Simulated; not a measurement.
# PdRh: a trial structure relaxed, part 2 of 2

Aim: relax a trial structure of PdRh and see where it ends.

DFT PBE, scalar-relativistic, plane waves, PAW.

### 4 Spin check on a coarse mesh

Input file input.yaml:

```yaml
crystal:
  lattice:
    - [3.9121199738, 0.0, 0.0]
    - [-1.9560599869, 3.38799528, 0.0]
    - [0.0, 0.0, 5.1954114801]
  atoms:
    - { symbol: Pd, position: [0.6666666667, 0.3333333333, 0.75], spin: 1.0 }
    - { symbol: Pd, position: [0.3333333333, 0.6666666667, 0.25], spin: 1.0 }
    - { symbol: Rh, position: [0.0, 0.0, 0.5], spin: 1.0 }
    - { symbol: Rh, position: [0.0, 0.0, 0.0], spin: 1.0 }
basis:
  ecutwfc: 420
kpoints:
  mp_grid: { grid: [6, 6, 4] }
hamiltonian:
  xc: pbe
scf:
  occupations: { method: gaussian, width: 0.1 }
  lower_state_search: "off"
output:
  forces: true
  stress: true
  eigenvalues: true
  populations: true
magnetization:
  spin_polarized: true
```

On the command line:

```
$ dft run input.yaml --threads 1 --pin off --max-ram 2560MiB --backend cpu --events-out ev --progress --plain --runs-dir out
```

Standard output, shortened:

```text
[...]
SCF converged after 17 iterations
Magnetization: 0.0000 μB (35.0000 up, 35.0000 down)
Absolute magnetization: 0.0000 μB (∫|ρ↑−ρ↓|, with the PAW one-centre terms)
Spin contamination: 0.0000 ħ² per cell (⟨S²⟩ above its minimum at these occupations)
Per-site moments (μB) at R_I (Å): [(6.437507230818194e-7, 1.0747647464624122), (6.437507230517526e-7, 1.0747647464624122), (5.985673545139075e-7, 1.071553617770625), (5.985673542226913e-7, 1.071553617770625)]
Free energy (F): -26749.230166 eV
[...]
E sigma→0 (E₀):  -26749.221656 eV
Entropy (-TS):   -0.017020 eV (-4.255 meV/atom)
Fermi energy:    16.537280 eV
[...]
--- Forces (eV/Å), atoms counted from 1 ---
  atom   1  Pd     0.00000000    -0.00000000     0.00000000
  atom   2  Pd    -0.00000000     0.00000000     0.00000000
  atom   3  Rh     0.00000000    -0.00000000    -0.00000000
  atom   4  Rh     0.00000000    -0.00000000     0.00000000
[...]
--- Stress (GPa, compression-positive) ---
        0.033925      -0.000000       0.000000
       -0.000000       0.033925       0.000000
        0.000000       0.000000       0.387459
  P = ⅓ Tr σ = 0.1518 GPa (1.518 kbar)
--- Band table (eV; the first three rows and the last of 42) ---
[...]
--- Löwdin populations: 4 sites ---
  site symbol       q [e]    m [muB]
     0     Pd     17.1562     0.0000
     1     Pd     17.1562     0.0000
     2     Rh     17.4375     0.0000
     3     Rh     17.4375     0.0000
  spilling = 0.011608 (of n_electrons = 70.000000)
```

It took 12 s on 1 thread of Intel Xeon Platinum 8259CL at 2.50GHz (Skylake/Cascade Lake), shared host; peak memory 0.45 GiB.

Site by site:

```csv
atom,Löwdin electrons
Pd1,17.16
Pd2,17.16
Rh3,17.44
Rh4,17.44
```

The Löwdin counts miss 0.81 of the 70 electrons, which the atomic orbitals do not span, so they are no charges.

The same cell is solved with trial moments on Pd and Rh. The largest site moment that stays is 0.00 μB and the cell's total 0.00 μB. The workflow keeps spin only above 0.25 μB on a site, so the next run goes without spin.

### 5 Final relaxation

The end of the coarse run is made exact in the group found at a tolerance of 0.06 Å and reduced to its primitive cell.

Input file input.yaml:

```yaml
crystal:
  lattice:
    - [3.9121199738, 0.0, 0.0]
    - [-1.9560599869, 3.38799528, 0.0]
    - [0.0, 0.0, 5.1954114801]
  atoms:
    - { symbol: Pd, position: [0.6666666667, 0.3333333333, 0.75] }
    - { symbol: Pd, position: [0.3333333333, 0.6666666667, 0.25] }
    - { symbol: Rh, position: [0.0, 0.0, 0.5] }
    - { symbol: Rh, position: [0.0, 0.0, 0.0] }
basis:
  ecutwfc: 420
kpoints:
  mp_grid: { grid: [12, 12, 10] }
hamiltonian:
  xc: pbe
scf:
  occupations: { method: gaussian, width: 0.1 }
output:
  forces: true
  stress: true
  eigenvalues: true
  write_density: true
  write_potential: true
  elf: true
  volumetric_format: npy
relax:
  adjacent_minimum: "off"
  f_tol: 0.01
  max_steps: 80
  cell: { stress_tol: 0.05 }
```

On the command line:

```
$ dft run input.yaml --threads 1 --pin off --max-ram 2560MiB --backend cpu --events-out ev --progress --plain --runs-dir out
```

Standard output:

```text
Warning: RAYON_NUM_THREADS=1 ignored (pool sized by the plan → 1); use --threads N
[... 9 set-up lines as earlier in the session ...]
Crystal: 4 atoms, lattice volume = 68.861 Å³
Basis set: ecut = 420 eV, 1385 PW (Γ), exchange–correlation on 54×54×72 points (8 copies of the dense FFT grid, shifted against one another)
Bands: 42, of which v1, the nominal top of the filled ones, is band 35 counted from 1 (34 counted from 0)
[... 2 set-up lines as earlier in the session ...]
k-points: 114 of 1440
[... 8 set-up lines as earlier in the session ...]
SCF iter   1: F=—  HF=-26749.227034 eV  |F-HF|=—  |Δ(HF+E_count)|=         —  Δρ=8.05e-3  dr2=2.30e-2  ethr=1.77e-3  ⟨swp⟩=5.7  Hψ=17529  notcnv=0
preconditioner: auto → LDOS  [metal: Δε(μ)=0.009 eV  Ē_g=6.329 eV  σ=0.100 eV  W_gap=0.05  n_scr=22 (ndim 8)  ℏωp=27.6 eV  f_vac=0.014  D(μ)=5.06/eV (n_scr^D=54)  β→1.0]
SCF iter   2: F=—  HF=-26749.227492 eV  |F-HF|=—  |Δ(HF+E_count)|=   4.58e-4  Δρ=6.09e-3  dr2=1.64e-2  ethr=3.28e-5  ⟨swp⟩=2.0  Hψ=8847  notcnv=0  defer=19
SCF iter   3: F=—  HF=-26749.223004 eV  |F-HF|=—  |Δ(HF+E_count)|=   4.49e-3  Δρ=1.27e-3  dr2=1.11e-3  ethr=2.35e-5  ⟨swp⟩=2.0  Hψ=7508  notcnv=0  defer=19
SCF iter   4: F=—  HF=-26749.222845 eV  |F-HF|=—  |Δ(HF+E_count)|=   1.59e-4  Δρ=3.95e-4  dr2=9.71e-5  ethr=1.59e-6  ⟨swp⟩=2.0  Hψ=6681  notcnv=0  defer=19
SCF iter   5: F=—  HF=-26749.222841 eV  |F-HF|=—  |Δ(HF+E_count)|=   4.36e-6  Δρ=1.57e-4  dr2=2.17e-5  ethr=1.39e-7  ⟨swp⟩=2.7  Hψ=8314  notcnv=0  defer=19
SCF iter   6: F=—  HF=-26749.222838 eV  |F-HF|=—  |Δ(HF+E_count)|=   2.59e-6  Δρ=3.71e-5  dr2=1.24e-6  ethr=3.10e-8  ⟨swp⟩=1.1  Hψ=4721  notcnv=0  defer=19
SCF iter   7: F=-26749.222838 eV  HF=-26749.222838 eV  |F-HF|=1.87e-8  |Δ(HF+E_count)|=   3.86e-8  Δρ=7.75e-6  dr2=1.16e-8  ethr=1.43e-10  ⟨swp⟩=10.3  Hψ=31769  notcnv=0
SCF 1 converged in 7 iterations: F = -26749.222838 eV  dr2 = 1.16e-8
relax step   1: F+E_penalty+E_count = -26749.22283825 eV  Δ(F+E_penalty+E_count) = +0.000e0 eV  max|allowed force component| = 1.434e-16 eV/Å  Δτ_max = 0.0000 Å  P = +0.167 GPa  Ω = 68.861 Å³  (7 SCF iters, dr2 threshold 1.00e-7 eV, accepted)
Crystal: 4 atoms, lattice volume = 68.946 Å³
[... 2 set-up lines as earlier in the session ...]
iter 1 solved again at ethr=7.17e-7 eV; its pass at ethr=3.10e-3 eV (dr2=5.02e-4 eV) is discarded
SCF iter   1: F=—  HF=-26749.223969 eV  |F-HF|=—  |Δ(HF+E_count)|=         —  Δρ=6.69e-4  dr2=1.23e-4  ethr=7.17e-7  ⟨swp⟩=2.7  Hψ=20812  notcnv=0
preconditioner: auto → LDOS  [metal: Δε(μ)=0.009 eV  Ē_g=6.328 eV  σ=0.100 eV  W_gap=0.05  n_scr=22 (ndim 8)  ℏωp=27.6 eV  f_vac=0.012  D(μ)=5.10/eV (n_scr^D=54)  β→1.0]
SCF iter   2: F=—  HF=-26749.223948 eV  |F-HF|=—  |Δ(HF+E_count)|=   2.08e-5  Δρ=3.29e-4  dr2=4.18e-5  ethr=1.75e-7  ⟨swp⟩=2.0  Hψ=8087  notcnv=0
SCF iter   3: F=—  HF=-26749.223938 eV  |F-HF|=—  |Δ(HF+E_count)|=   9.85e-6  Δρ=6.24e-5  dr2=2.90e-6  ethr=5.97e-8  ⟨swp⟩=2.1  Hψ=8484  notcnv=0
SCF iter   4: F=—  HF=-26749.223938 eV  |F-HF|=—  |Δ(HF+E_count)|=   3.03e-7  Δρ=3.31e-5  dr2=6.24e-7  ethr=4.14e-9  ⟨swp⟩=2.4  Hψ=8033  notcnv=0
SCF iter   5: F=-26749.223938 eV  HF=-26749.223938 eV  |F-HF|=6.14e-8  |Δ(HF+E_count)|=   1.16e-7  Δρ=9.80e-6  dr2=7.09e-8  ethr=5.71e-10  ⟨swp⟩=8.2  Hψ=29265  notcnv=0
SCF 2 converged in 5 iterations: F = -26749.223938 eV  dr2 = 7.09e-8
relax step   2: F+E_penalty+E_count = -26749.22393759 eV  Δ(F+E_penalty+E_count) = -1.099e-3 eV  max|allowed force component| = 1.804e-16 eV/Å  Δτ_max = 0.0000 Å  P = -0.120 GPa  Ω = 68.946 Å³  energy of the carried Pulay correction = -5.292e-5 eV  (5 SCF iters, dr2 threshold 4.00e-7 eV, accepted)
Crystal: 4 atoms, lattice volume = 68.770 Å³
iter 1 solved again at ethr=9.05e-7 eV; its pass at ethr=3.10e-3 eV (dr2=6.33e-4 eV) is discarded
SCF iter   1: F=—  HF=-26749.224459 eV  |F-HF|=—  |Δ(HF+E_count)|=         —  Δρ=1.01e-3  dr2=6.18e-4  ethr=9.05e-7  ⟨swp⟩=2.0  Hψ=23309  notcnv=0
preconditioner: auto → LDOS  [metal: Δε(μ)=0.004 eV  Ē_g=6.340 eV  σ=0.100 eV  W_gap=0.02  n_scr=22 (ndim 8)  ℏωp=27.6 eV  f_vac=0.011  D(μ)=4.99/eV (n_scr^D=54)  β→1.0]
SCF iter   2: F=—  HF=-26749.224390 eV  |F-HF|=—  |Δ(HF+E_count)|=   6.93e-5  Δρ=5.22e-4  dr2=1.64e-4  ethr=8.83e-7  ⟨swp⟩=2.5  Hψ=7906  notcnv=0
SCF iter   3: F=—  HF=-26749.224370 eV  |F-HF|=—  |Δ(HF+E_count)|=   1.96e-5  Δρ=2.85e-4  dr2=5.44e-5  ethr=2.34e-7  ⟨swp⟩=2.4  Hψ=7813  notcnv=0
SCF iter   4: F=—  HF=-26749.224348 eV  |F-HF|=—  |Δ(HF+E_count)|=   2.27e-5  Δρ=1.10e-4  dr2=5.64e-6  ethr=7.77e-8  ⟨swp⟩=2.6  Hψ=7021  notcnv=0
SCF iter   5: F=—  HF=-26749.224346 eV  |F-HF|=—  |Δ(HF+E_count)|=   1.14e-6  Δρ=2.93e-5  dr2=6.54e-7  ethr=8.05e-9  ⟨swp⟩=1.0  Hψ=4788  notcnv=0
SCF iter   6: F=-26749.224346 eV  HF=-26749.224346 eV  |F-HF|=6.61e-9  |Δ(HF+E_count)|=   8.58e-8  Δρ=4.48e-6  dr2=9.24e-9  ethr=2.34e-10  ⟨swp⟩=8.1  Hψ=28653  notcnv=0
SCF 3 converged in 6 iterations: F = -26749.224346 eV  dr2 = 9.24e-9
relax step   3: F+E_penalty+E_count = -26749.22434633 eV  Δ(F+E_penalty+E_count) = -4.087e-4 eV  max|allowed force component| = 2.174e-16 eV/Å  Δτ_max = 0.0000 Å  P = +0.176 GPa  Ω = 68.770 Å³  energy of the carried Pulay correction = +2.137e-5 eV  (6 SCF iters, dr2 threshold 1.64e-7 eV, accepted)
Crystal: 4 atoms, lattice volume = 68.860 Å³
iter 1 solved again at ethr=7.83e-8 eV; its pass at ethr=3.10e-3 eV (dr2=5.48e-5 eV) is discarded
SCF iter   1: F=—  HF=-26749.224371 eV  |F-HF|=—  |Δ(HF+E_count)|=         —  Δρ=2.45e-4  dr2=5.53e-5  ethr=7.83e-8  ⟨swp⟩=2.1  Hψ=18925  notcnv=0
preconditioner: auto → LDOS  [metal: Δε(μ)=0.010 eV  Ē_g=6.334 eV  σ=0.100 eV  W_gap=0.06  n_scr=22 (ndim 8)  ℏωp=27.6 eV  f_vac=0.011  D(μ)=5.01/eV (n_scr^D=54)  β→1.0]
SCF iter   2: F=—  HF=-26749.224359 eV  |F-HF|=—  |Δ(HF+E_count)|=   1.21e-5  Δρ=1.47e-4  dr2=1.36e-5  ethr=7.83e-8  ⟨swp⟩=2.0  Hψ=6858  notcnv=0
SCF iter   3: F=—  HF=-26749.224357 eV  |F-HF|=—  |Δ(HF+E_count)|=   1.82e-6  Δρ=8.90e-5  dr2=5.73e-6  ethr=1.94e-8  ⟨swp⟩=2.4  Hψ=8049  notcnv=0
SCF iter   4: F=—  HF=-26749.224356 eV  |F-HF|=—  |Δ(HF+E_count)|=   1.08e-6  Δρ=3.17e-5  dr2=7.76e-7  ethr=8.18e-9  ⟨swp⟩=2.1  Hψ=6919  notcnv=0
SCF iter   5: F=-26749.224356 eV  HF=-26749.224356 eV  |F-HF|=3.01e-8  |Δ(HF+E_count)|=   1.37e-7  Δρ=6.09e-6  dr2=3.30e-8  ethr=1.31e-10  ⟨swp⟩=6.1  Hψ=30120  notcnv=0
SCF 4 converged in 5 iterations: F = -26749.224356 eV  dr2 = 3.30e-8
relax step   4: F+E_penalty+E_count = -26749.22435610 eV  Δ(F+E_penalty+E_count) = -9.768e-6 eV  max|allowed force component| = 5.551e-17 eV/Å  Δτ_max = 0.0000 Å  P = -0.014 GPa  Ω = 68.860 Å³  energy of the carried Pulay correction = -2.129e-5 eV  (5 SCF iters, dr2 threshold 9.20e-8 eV, accepted)
Initial wavefunctions: pseudopotential atomic-orbital guess (no wavefunctions were taken with the density)
iter 1 solved again at ethr=5.07e-8 eV; its pass at ethr=3.10e-3 eV (dr2=3.55e-5 eV) is discarded
SCF iter   1: F=—  HF=-26749.224348 eV  |F-HF|=—  |Δ(HF+E_count)|=         —  Δρ=9.06e-5  dr2=2.09e-7  ethr=5.07e-8  ⟨swp⟩=3.6  Hψ=29852  notcnv=0
preconditioner: auto → LDOS  [metal: Δε(μ)=0.009 eV  Ē_g=6.333 eV  σ=0.100 eV  W_gap=0.05  n_scr=22 (ndim 8)  ℏωp=27.6 eV  f_vac=0.011  D(μ)=5.01/eV (n_scr^D=54)  β→1.0]
SCF iter   2: F=—  HF=-26749.224382 eV  |F-HF|=—  |Δ(HF+E_count)|=   3.43e-5  Δρ=1.39e-5  dr2=5.33e-8  ethr=2.99e-10  ⟨swp⟩=2.0  Hψ=8272  notcnv=0
SCF iter   3: F=—  HF=-26749.224382 eV  |F-HF|=—  |Δ(HF+E_count)|=   4.89e-8  Δρ=4.64e-6  dr2=7.56e-9  ethr=7.62e-11  ⟨swp⟩=2.0  Hψ=8313  notcnv=0
SCF iter   4: F=—  HF=-26749.224382 eV  |F-HF|=—  |Δ(HF+E_count)|=   3.07e-8  Δρ=1.17e-6  dr2=4.00e-10  ethr=1.08e-11  ⟨swp⟩=2.1  Hψ=7095  notcnv=0
SCF iter   5: F=-26749.224382 eV  HF=-26749.224382 eV  |F-HF|=4.73e-11  |Δ(HF+E_count)|=   1.34e-9  Δρ=1.75e-7  dr2=1.70e-11  ethr=1.00e-12  ⟨swp⟩=4.2  Hψ=24952  notcnv=0
SCF 5 converged in 5 iterations: F = -26749.224382 eV  dr2 = 1.70e-11
relax step   5: F+E_penalty+E_count = -26749.22438224 eV  Δ(F+E_penalty+E_count) = -2.614e-5 eV  max|allowed force component| = 1.480e-16 eV/Å  Δτ_max = 0.0000 Å  P = -0.015 GPa  Ω = 68.860 Å³  stress off target by 2.35e-2 GPa  SCF on the basis re-selected at this cell (its energy is not comparable with the rows above)  (5 SCF iters)
basis re-selected at this cell: Δ(F+E_penalty+E_count) = -2.614e-5 eV, ΔP = -0.001 GPa vs the last step (what re-selecting the basis moved, of the pressure what is left beyond the Pulay correction that the steps carried, after the strain that the cell walked since its last selection, with what the two solves' SCF thresholds leave and, on support functions, any second-order correction that the steps lacked; it is no measure of the basis error at this ecutwfc). This SCF's stress stands 2.35e-2 GPa from its target on what of the cell is left free (relax.cell.stress_tol is 5.00e-2 GPa) and its largest allowed force component is 1.48e-16 eV/Å (relax.f_tol is 1.00e-2 eV/Å): within both
SCF converged after 5 iterations
Free energy (F): -26749.224382 eV
Harris-Foulkes:  -26749.224382 eV  (|F-HF|=4.73e-11)
Internal energy: -26749.199333 eV  (E = F + TS)
E sigma→0 (E₀):  -26749.211858 eV
Entropy (-TS):   -0.025049 eV (-6.262 meV/atom)
Fermi energy:    16.518938 eV
--- Per-component energies (eV) ---
  E_band       = -746.683614
  E_kinetic    = 2172.375149
  E_local      = -8140.718920  (includes V_loc(G=0)·N_el)
  E_nonlocal   = 1146.986048
  E_hartree    = 3127.463286
  E_xc         = -778.147231
  E_vxc        = -976.173575  (∫ρ·V_xc dr)
  E_paw        = -14675.927547  (= ΣΔE_a)
  E_vpaw       = -1204.080977  (= ΣTr[D̂ρ^β])
  E_aug_tail   = 0.002114  (compensation charges beyond the density's cutoff)
  E_ewald      = -9601.232232
  E_smearing   = -0.025049  (= −TS)
  E_closure    = 0.000000  (closes the sum)
  Σ components = -26749.224382   (vs F -26749.224382, Δ=0.00e0)
--- Forces (eV/Å), atoms counted from 1 ---
  atom   1  Pd     0.00000000    -0.00000000     0.00000000
  atom   2  Pd     0.00000000     0.00000000     0.00000000
  atom   3  Rh     0.00000000     0.00000000     0.00000000
  atom   4  Rh     0.00000000     0.00000000     0.00000000
  max |Σ_I F_I| component: 3.70e-17 eV/Å
--- Stress (GPa, compression-positive) ---
       -0.011212      -0.000000       0.000000
       -0.000000      -0.011212       0.000000
        0.000000       0.000000      -0.023508
  P = ⅓ Tr σ = -0.0153 GPa (-0.153 kbar)
--- Band table (eV; the first three rows and the last of 114) ---
  k-point 0: bands = ["-67.8499", "-67.8475", "-61.6617", "-61.6093", "-33.6033", "-33.6033", "-33.6021", "-33.6021", "-33.5355", "-33.5148", "-29.9316", "-29.4882", "-29.4882", "-29.4472", "-29.4472", "-29.4209", "10.1520", "11.6736", "11.6736", "11.8461", "12.0350", "12.0350", "12.9669", "13.6180", "13.6180", "14.1060", "14.1060", "14.2140", "14.4397", "14.4397", "15.3607", "16.0309", "16.0309", "16.5988", "16.5988", "17.6835", "17.6835", "18.3241", "20.5516", "26.0329", "26.0329", "27.3657"]
  k-point 1: bands = ["-67.8498", "-67.8475", "-61.6605", "-61.6106", "-33.6032", "-33.6032", "-33.6022", "-33.6022", "-33.5350", "-33.5153", "-29.9194", "-29.4872", "-29.4872", "-29.4482", "-29.4482", "-29.4337", "10.2249", "11.7115", "11.7115", "11.9007", "12.0581", "12.0581", "12.9499", "13.5538", "13.5538", "13.8434", "13.8434", "14.0934", "14.7209", "14.7209", "15.3594", "16.0500", "16.0500", "16.5995", "16.5995", "17.6365", "17.6365", "17.9715", "21.0306", "26.0990", "26.0990", "27.3625"]
  k-point 2: bands = ["-67.8496", "-67.8477", "-61.6567", "-61.6143", "-33.6032", "-33.6032", "-33.6022", "-33.6022", "-33.5336", "-33.5168", "-29.8839", "-29.4843", "-29.4843", "-29.4708", "-29.4511", "-29.4511", "10.4386", "11.8233", "11.8233", "12.0588", "12.1275", "12.1275", "12.8764", "13.3764", "13.3764", "13.4906", "13.4906", "13.7833", "15.1257", "15.1257", "15.3628", "16.0963", "16.0963", "16.6031", "16.6031", "17.3099", "17.5007", "17.5007", "22.0646", "26.2890", "26.2890", "27.3600"]
  k-point 113: bands = ["-67.8482", "-67.8482", "-61.6358", "-61.6358", "-33.6113", "-33.6113", "-33.6058", "-33.6058", "-33.5267", "-33.5267", "-29.6736", "-29.6736", "-29.4784", "-29.4784", "-29.4599", "-29.4599", "12.7077", "12.7077", "12.8404", "12.8404", "13.0224", "13.0224", "13.2003", "13.2003", "13.5172", "13.5172", "13.9437", "13.9437", "14.0369", "14.0369", "15.3103", "15.3103", "15.7632", "15.7632", "16.3455", "16.3455", "18.8030", "18.8030", "19.2940", "19.2940", "20.6655", "20.6655"]
--- Relaxed structure (4 steps of the walk, 4 accepted, 1 SCFs on fresh bases) ---
  F+E_penalty+E_count = -26749.22438224 eV   max|allowed force component| = 1.480e-16 eV/Å   (the final SCF, on the basis selected at the relaxed cell)
  cell:  # Å, volume = 68.8598 Å³
    - [3.896194991859264, 0.0, 0.0]
    - [-1.948097495929632, 3.3742038410478266, 0.0]
    - [0.0, 0.0, 5.2378560086745765]
  atoms:
    - { symbol: Pd, position: [0.6666666666666667, 0.33333333333333337, 0.75] }
    - { symbol: Pd, position: [0.33333333333333337, 0.6666666666666669, 0.25] }
    - { symbol: Rh, position: [1.3408824150928598e-34, 5.484722723078682e-35, 0.5] }
    - { symbol: Rh, position: [1.1316282832958261e-34, 3.1457586468399983e-35, 3.366693092016452e-36] }
```

It took 88 s on 1 thread of Intel Xeon Platinum 8259CL at 2.50GHz (Skylake/Cascade Lake), shared host; peak memory 0.58 GiB.

Step by step:

```csv
step,E - E(step 1) (eV/cell),largest force component (eV/Å),pressure (GPa),volume (Å³)
1,0.0000,0.0000,0.17,68.86
2,-0.0011,0.0000,-0.12,68.95
3,-0.0015,0.0000,0.18,68.77
4,-0.0015,0.0000,-0.01,68.86
5,-0.0015,0.0000,-0.02,68.86
```

Step 1 is the start. Step 5 repeats the geometry before it on a plane-wave basis chosen anew for that cell, so its energy need not be comparable with the rows above.

|  | before | after | change |
| --- | --- | --- | --- |
| a (Å) | 3.912 | 3.896 | -0.4 % |
| b (Å) | 3.912 | 3.896 | -0.4 % |
| c (Å) | 5.195 | 5.238 | +0.8 % |
| volume (Å³/atom) | 17.22 | 17.21 | 0.0 % |
| shortest distance (Å) | 2.598 | 2.603 | +0.2 % |
| space group (0.01 Å) | P6_3/mmc | P6_3/mmc | same |

Forces and stress were held to the start's 24 operations: a distortion of lower symmetry was not tested.

Density in a lattice plane of the grid's cell (edges 3.90 and 5.24 Å, at 0.000 of the third edge), which holds Rh.

Ten even steps from ' ' (0.14 e/Å³) to '@' (15.13 e/Å³):
```
##**==::                      ::==**
==--::..                      ..::--
....                              ..
                                    
                                    
                                    
....                              ..
==--::..                      ..::--
##**==::                      ::==**
@@%%++::                      ::++%%
##**==::                      ::==**
==--::..                      ..::--
....                              ..
                                    
                                    
                                    
....                              ..
==--::..                      ..::--
##**==::                      ::==**
@@%%++::                      ::++%%
```
Columns run along the first of these edges and rows up along the second, over one cell in 18 and 20 even steps from the bottom left corner. Atoms in the plane (fractional): Rh at (0.00, 0.50), Rh at (0.00, 0.00).

ELF in the same plane.

Ten even steps from ' ' (0.15) to '@' (0.78):
```
@@@@%%**--....          ....--**%%@@
%%%%**==::....          ....::==**%%
++==--........          ........--==
............              ..........
............              ..........
............              ..........
++==--........          ........--==
%%%%**==::....          ....::==**%%
@@@@%%**--....          ....--**%%@@
@@@@@@##==....          ....==##@@@@
@@@@%%**--....          ....--**%%@@
%%%%**==::....          ....::==**%%
++==--........          ........--==
............              ..........
............              ..........
............              ..........
++==--........          ........--==
%%%%**==::....          ....::==**%%
@@@@%%**--....          ....--**%%@@
@@@@@@##==....          ....==##@@@@
```
Columns run along the first of these edges and rows up along the second, over one cell in 18 and 20 even steps from the bottom left corner. Atoms in the plane (fractional): Rh at (0.00, 0.50), Rh at (0.00, 0.00).

Both are smooth fields of the valence electrons: close to the nuclei they are not physical.

### 6 Outcome

This closing draws on all 2 parts. Changes of volume or cell count from the first structure of part 1.

| quantity | value |
| --- | --- |
| symmetry at the end (tolerance 0.05 Å) | space group P6_3/mmc (No. 194) |
| conventional cell | a = 3.896 Å, b = 3.896 Å, c = 5.238 Å, α = 90.00°, β = 90.00°, γ = 120.00° |
| volume | 17.21 Å³/atom |
| energy over the elements | +0.57 eV/atom |
| gap on the mesh | none (metal) |

**Reading.** The space group P6_3/mmc (No. 194) is kept, and the volume per atom shrinks by 0.8 % from the first guess. With a positive formation energy it can't be a ground state. No finished test with a distortion of lower symmetry is shown, so the end may be a saddle point. Other magnetic orders were not searched.
